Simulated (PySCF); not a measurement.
# GeH₃ radical: a look at the electrons, part 2 of 3

Aim: take GeH₃ radical and analyse its density (charges, bond critical points, surface potential), see where an electron leaves and enters and measure its response to a uniform field.

PySCF 2.14.0; Gaussian basis, gas phase. Earlier steps stand in the parts before.

## (4) Removing and adding an electron (B3LYP/aug-cc-pvdz)

File input.py:

```python
import numpy as np
from pyscf import gto, scf, dft
from pyscf.scf import atom_ks, atom_hf
from scipy.linalg import block_diag

def solve(mol, dm0=None, hcore=None):
    mf = (dft.UKS if mol.spin else dft.RKS)(mol, xc='b3lyp')
    mf.grids.level = 3
    mf = mf.density_fit(auxbasis='def2-universal-jkfit')
    mf.conv_tol, mf.max_cycle = 1e-8, 80
    if hcore is not None:
        mf.get_hcore = lambda *args: hcore
    mf.kernel(dm0)
    if not mf.converged:
        mf = mf.newton().run(mf.mo_coeff, mf.mo_occ, max_cycle=30)
    assert mf.converged, 'SCF not converged'
    return mf

mol = gto.M(atom='''
Ge     0.00000     0.00000     0.05735
H      1.32658     0.40806    -0.61177
H     -0.30990    -1.35290    -0.61173
H     -1.01674     0.94478    -0.61175
''', basis='aug-cc-pvdz', charge=0, spin=1, verbose=4)
mf = solve(mol)
out = dict(e0=mf.e_tot, dm0=mf.make_rdm1(), c=mf.mo_coeff, occ=mf.mo_occ, eps=mf.mo_energy)
for name, dq, spin in [('cation', 1, 0), ('anion', -1, 0)]:
    ion = mol.copy().set(charge=mol.charge + dq, spin=spin).build()
    mi = solve(ion)
    if spin and dq > 0 and mol.nao < 130:
        c, _, stable, _ = mi.stability(return_status=True)
        if not stable:
            mi = solve(ion, mi.make_rdm1(c, mi.mo_occ))
    print(name, 'vertical energy change / eV', (mi.e_tot - mf.e_tot) * 27.211386)
    out.update({'e_' + name: mi.e_tot, 'dm_' + name: mi.make_rdm1(), 's2_' + name: mi.spin_square()[0], 'eps_' + name: mi.mo_energy, 'occ_' + name: mi.mo_occ})
# spherically averaged free atoms, for the promolecule
atm = atom_ks.get_atm_nrks(mol, xc='b3lyp')
pro = block_diag(*[(atm[a[0]][2] * atm[a[0]][3]) @ atm[a[0]][2].T for a in mol._atom])
np.savez('result.npz', pro=pro, **out)
```

Started as:

```bash
$ OMP_NUM_THREADS=1 python input.py
```

The program printed:

```text
[ENV] PYSCF_TMPDIR <dir>
[ENV] PYSCF_MAX_MEMORY 1650
[INPUT] verbose = 4
[INPUT] num. atoms = 4
[INPUT] num. electrons = 35
[INPUT] charge = 0
[INPUT] spin (= nelec alpha-beta = 2S) = 1
[INPUT] symmetry False subgroup None
[INPUT] Mole.unit = angstrom
[INPUT] Symbol           X                Y                Z      unit          X                Y                Z       unit  Magmom
[INPUT]  1 Ge     0.000000000000   0.000000000000   0.057350000000 AA    0.000000000000   0.000000000000   0.108375793244 Bohr   0.0
[INPUT]  2 H      1.326580000000   0.408060000000  -0.611770000000 AA    2.506872882326   0.771121642390  -1.156077751225 Bohr   0.0
[INPUT]  3 H     -0.309900000000  -1.352900000000  -0.611730000000 AA   -0.585626126003  -2.556610473924  -1.156002162180 Bohr   0.0
[INPUT]  4 H     -1.016740000000   0.944780000000  -0.611750000000 AA   -1.921360139890   1.785375447967  -1.156039956703 Bohr   0.0

nuclear repulsion = 33.6310054175898
number of shells = 24
number of NR pGTOs = 119
number of NR cGTOs = 63
basis = aug-cc-pvdz
ecp = {}

******** <class 'pyscf.df.df_jk.DFUKS'> ********
method = DFUKS
initial guess = minao
damping factor = 0
level_shift factor = 0
DIIS = <class 'pyscf.scf.diis.CDIIS'>
diis_start_cycle = 1
diis_space = 8
diis_damp = 0
SCF conv_tol = 1e-08
SCF conv_tol_grad = None
SCF max_cycles = 80
direct_scf = False
number electrons alpha = 18  beta = 17
XC library pyscf.dft.libxc version 7.0.0
    S. Lehtola, C. Steigemann, M. J.T. Oliveira, and M. A.L. Marques.,  SoftwareX 7, 1–5 (2018)
XC functionals = b3lyp
    P. J. Stephens, F. J. Devlin, C. F. Chabalowski, and M. J. Frisch.,  J. Phys. Chem. 98, 11623 (1994)
radial grids:
    Treutler-Ahlrichs [JCP 102, 346 (1995); DOI:10.1063/1.469408] (M4) radial grids

becke partition: Becke, JCP 88, 2547 (1988); DOI:10.1063/1.454033
pruning grids: <function nwchem_prune at 0x7bf83f863600>
grids dens level: 3
symmetrized grids: False
atomic radii adjust function: <function treutler_atomic_radii_adjust at 0x7bf83f863ba0>
small_rho_cutoff = 0
Set gradient conv threshold to 0.0001
tot grids = 50064
******** <class 'pyscf.df.df.DF'> ********
auxbasis = def2-universal-jkfit
init E= -2078.0398711613
[... the frontier-level lines of each cycle are left out ...]


cycle= 1 E= -2078.75188856529  delta_E= -0.712  |g|= 0.119  |ddm|= 0.995
cycle= 2 E= -2078.75574990708  delta_E= -0.00386  |g|= 0.0846  |ddm|= 0.293
cycle= 3 E= -2078.75993938135  delta_E= -0.00419  |g|= 0.00724  |ddm|= 0.125
cycle= 4 E= -2078.75998774191  delta_E= -4.84e-05  |g|= 0.00119  |ddm|= 0.0143
cycle= 5 E= -2078.75998945689  delta_E= -1.71e-06  |g|= 0.000139  |ddm|= 0.00255
cycle= 6 E= -2078.75998948809  delta_E= -3.12e-08  |g|= 4.75e-05  |ddm|= 0.000352
cycle= 7 E= -2078.75998949142  delta_E= -3.34e-09  |g|= 1.69e-05  |ddm|= 0.000112
Extra cycle  E= -2078.75998949185  delta_E= -4.27e-10  |g|= 9.06e-06  |ddm|= 3.66e-05
converged SCF energy = -2078.75998949185  <S^2> = 0.75117903  2S+1 = 2.0011787

******** <class 'pyscf.df.df_jk.DFRKS'> ********
method = DFRKS
initial guess = minao
damping factor = 0
level_shift factor = 0
DIIS = <class 'pyscf.scf.diis.CDIIS'>
diis_start_cycle = 1
diis_space = 8
diis_damp = 0
SCF conv_tol = 1e-08
SCF conv_tol_grad = None
SCF max_cycles = 80
direct_scf = False
XC library pyscf.dft.libxc version 7.0.0
    S. Lehtola, C. Steigemann, M. J.T. Oliveira, and M. A.L. Marques.,  SoftwareX 7, 1–5 (2018)
XC functionals = b3lyp
    P. J. Stephens, F. J. Devlin, C. F. Chabalowski, and M. J. Frisch.,  J. Phys. Chem. 98, 11623 (1994)
radial grids:
    Treutler-Ahlrichs [JCP 102, 346 (1995); DOI:10.1063/1.469408] (M4) radial grids

becke partition: Becke, JCP 88, 2547 (1988); DOI:10.1063/1.454033
pruning grids: <function nwchem_prune at 0x7bf83f863600>
grids dens level: 3
symmetrized grids: False
atomic radii adjust function: <function treutler_atomic_radii_adjust at 0x7bf83f863ba0>
small_rho_cutoff = 0
Set gradient conv threshold to 0.0001
Initial guess from minao.
tot grids = 50064
******** <class 'pyscf.df.df.DF'> ********
auxbasis = def2-universal-jkfit
init E= -2078.0398711613
cycle= 1 E= -2078.37064435559  delta_E= -0.331  |g|= 0.324  |ddm|= 1.42
cycle= 2 E= -2078.38360157056  delta_E= -0.013  |g|= 0.284  |ddm|= 0.76
cycle= 3 E= -2078.41055085306  delta_E= -0.0269  |g|= 0.0189  |ddm|= 0.397
cycle= 4 E= -2078.41070031846  delta_E= -0.000149  |g|= 0.00534  |ddm|= 0.0366
cycle= 5 E= -2078.41071263702  delta_E= -1.23e-05  |g|= 0.000578  |ddm|= 0.00831
cycle= 6 E= -2078.41071280194  delta_E= -1.65e-07  |g|= 3.63e-05  |ddm|= 0.000859
cycle= 7 E= -2078.41071280259  delta_E= -6.56e-10  |g|= 2.82e-06  |ddm|= 7.66e-05
Extra cycle  E= -2078.41071280259  delta_E= 9.09e-13  |g|= 9.42e-07  |ddm|= 5.81e-06
converged SCF energy = -2078.41071280259
cation vertical energy change / eV 9.504302812120423

******** <class 'pyscf.df.df_jk.DFRKS'> ********
method = DFRKS
initial guess = minao
damping factor = 0
level_shift factor = 0
DIIS = <class 'pyscf.scf.diis.CDIIS'>
diis_start_cycle = 1
diis_space = 8
diis_damp = 0
SCF conv_tol = 1e-08
SCF conv_tol_grad = None
SCF max_cycles = 80
direct_scf = False
XC library pyscf.dft.libxc version 7.0.0
    S. Lehtola, C. Steigemann, M. J.T. Oliveira, and M. A.L. Marques.,  SoftwareX 7, 1–5 (2018)
XC functionals = b3lyp
    P. J. Stephens, F. J. Devlin, C. F. Chabalowski, and M. J. Frisch.,  J. Phys. Chem. 98, 11623 (1994)
radial grids:
    Treutler-Ahlrichs [JCP 102, 346 (1995); DOI:10.1063/1.469408] (M4) radial grids

becke partition: Becke, JCP 88, 2547 (1988); DOI:10.1063/1.454033
pruning grids: <function nwchem_prune at 0x7bf83f863600>
grids dens level: 3
symmetrized grids: False
atomic radii adjust function: <function treutler_atomic_radii_adjust at 0x7bf83f863ba0>
small_rho_cutoff = 0
Set gradient conv threshold to 0.0001
tot grids = 50064
******** <class 'pyscf.df.df.DF'> ********
auxbasis = def2-universal-jkfit
init E= -2078.0398711613
cycle= 1 E= -2078.79038157487  delta_E= -0.751  |g|= 0.188  |ddm|=  1.4
cycle= 2 E= -2078.79900573805  delta_E= -0.00862  |g|= 0.192  |ddm|=    1
cycle= 3 E= -2078.81806632802  delta_E= -0.0191  |g|= 0.0361  |ddm|= 0.45
cycle= 4 E= -2078.81835520713  delta_E= -0.000289  |g|= 0.00308  |ddm|= 0.0604
cycle= 5 E= -2078.81835922718  delta_E= -4.02e-06  |g|= 0.00108  |ddm|= 0.0111
cycle= 6 E= -2078.81835973257  delta_E= -5.05e-07  |g|= 0.000353  |ddm|= 0.00285
cycle= 7 E= -2078.81835979986  delta_E= -6.73e-08  |g|= 1.66e-05  |ddm|= 0.00161
cycle= 8 E= -2078.81835980012  delta_E= -2.66e-10  |g|= 3.01e-06  |ddm|= 0.00035
Extra cycle  E= -2078.81835980015  delta_E= -2.96e-11  |g|= 1.26e-06  |ddm|= 9.48e-05
converged SCF energy = -2078.81835980015
anion vertical energy change / eV -1.5883369901343574
Spherically averaged atomic KS for {'H', 'Ge'}

******** <class 'pyscf.scf.atom_ks.AtomSphAverageRKS'> ********
method = AtomSphAverageRKS
initial guess = vsap
damping factor = 0
level_shift factor = 0
diis_start_cycle = 1
diis_space = 12
SCF conv_tol = 1e-09
SCF conv_tol_grad = None
SCF max_cycles = 50
direct_scf = True
direct_scf_tol = 1e-13
XC library pyscf.dft.libxc version 7.0.0
    S. Lehtola, C. Steigemann, M. J.T. Oliveira, and M. A.L. Marques.,  SoftwareX 7, 1–5 (2018)
XC functionals = b3lyp
    P. J. Stephens, F. J. Devlin, C. F. Chabalowski, and M. J. Frisch.,  J. Phys. Chem. 98, 11623 (1994)
radial grids:
    Treutler-Ahlrichs [JCP 102, 346 (1995); DOI:10.1063/1.469408] (M4) radial grids

becke partition: Becke, JCP 88, 2547 (1988); DOI:10.1063/1.454033
pruning grids: <function nwchem_prune at 0x7bf83f863600>
grids dens level: 3
symmetrized grids: False
atomic radii adjust function: <function treutler_atomic_radii_adjust at 0x7bf83f863ba0>
User specified grid scheme (100, 434)
small_rho_cutoff = 0
Set gradient conv threshold to 3.16228e-05
tot grids = 22928
init E= -2043.23549297244
cycle= 1 E= -2043.2462015795  delta_E= -0.0107  |g|=    0  |ddm|= 0.28
cycle= 2 E= -2043.2481647299  delta_E= -0.00196  |g|=    0  |ddm|= 0.189
cycle= 3 E= -2043.24925400529  delta_E= -0.00109  |g|=    0  |ddm|= 0.102
cycle= 4 E= -2043.24933802905  delta_E= -8.4e-05  |g|=    0  |ddm|= 0.0454
cycle= 5 E= -2043.24939701114  delta_E= -5.9e-05  |g|=    0  |ddm|= 0.0226
cycle= 6 E= -2043.24939953132  delta_E= -2.52e-06  |g|=    0  |ddm|= 0.00785
cycle= 7 E= -2043.24940128792  delta_E= -1.76e-06  |g|=    0  |ddm|= 0.00392
cycle= 8 E= -2043.2494013633  delta_E= -7.54e-08  |g|=    0  |ddm|= 0.00136
cycle= 9 E= -2043.24940141577  delta_E= -5.25e-08  |g|=    0  |ddm|= 0.000678
cycle= 10 E= -2043.24940141802  delta_E= -2.25e-09  |g|=    0  |ddm|= 0.000235
cycle= 11 E= -2043.24940141967  delta_E= -1.65e-09  |g|=    0  |ddm|= 7.86e-05
cycle= 12 E= -2043.24940141964  delta_E= 3.46e-11  |g|=    0  |ddm|= 3.34e-05
Extra cycle  E= -2043.24940141968  delta_E= -4.14e-11  |g|=    0  |ddm|= 3.19e-05
Atomic HF for atom  Ge  converged. SCF energy = -2043.24940141968

******** <class 'pyscf.scf.atom_ks.AtomSphAverageRKS'> ********
method = AtomSphAverageRKS
initial guess = vsap
damping factor = 0
level_shift factor = 0
diis_start_cycle = 1
diis_space = 12
SCF conv_tol = 1e-09
SCF conv_tol_grad = None
SCF max_cycles = 50
direct_scf = True
direct_scf_tol = 1e-13
XC library pyscf.dft.libxc version 7.0.0
    S. Lehtola, C. Steigemann, M. J.T. Oliveira, and M. A.L. Marques.,  SoftwareX 7, 1–5 (2018)
XC functionals = b3lyp
    P. J. Stephens, F. J. Devlin, C. F. Chabalowski, and M. J. Frisch.,  J. Phys. Chem. 98, 11623 (1994)
radial grids:
    Treutler-Ahlrichs [JCP 102, 346 (1995); DOI:10.1063/1.469408] (M4) radial grids

becke partition: Becke, JCP 88, 2547 (1988); DOI:10.1063/1.454033
pruning grids: <function nwchem_prune at 0x7bf83f863600>
grids dens level: 3
symmetrized grids: False
atomic radii adjust function: <function treutler_atomic_radii_adjust at 0x7bf83f863ba0>
User specified grid scheme (100, 434)
small_rho_cutoff = 0
Set gradient conv threshold to 3.16228e-05
tot grids = 26240
init E= 33.2046424873371
cycle= 1 E= 33.184313317504  delta_E= -0.0203  |g|=    0  |ddm|= 0.316
cycle= 2 E= 33.1837587789331  delta_E= -0.000555  |g|=    0  |ddm|= 0.0506
cycle= 3 E= 33.1837449575159  delta_E= -1.38e-05  |g|=    0  |ddm|= 0.00795
cycle= 4 E= 33.1837446168059  delta_E= -3.41e-07  |g|=    0  |ddm|= 0.00124
cycle= 5 E= 33.1837446083993  delta_E= -8.41e-09  |g|=    0  |ddm|= 0.000196
cycle= 6 E= 33.1837446081919  delta_E= -2.07e-10  |g|=    0  |ddm|= 3.07e-05
Extra cycle  E= 33.1837446081867  delta_E= -5.12e-12  |g|=    0  |ddm|= 4.83e-06
Atomic HF for atom  H  converged. SCF energy = 33.1837446081867
```

Run time: 11 s. Hardware: 1 thread of Intel Xeon Platinum 8259CL at 2.50GHz (Skylake/Cascade Lake), shared host; peak memory 0.26 GiB.

(Continued in part 3 of 3.)
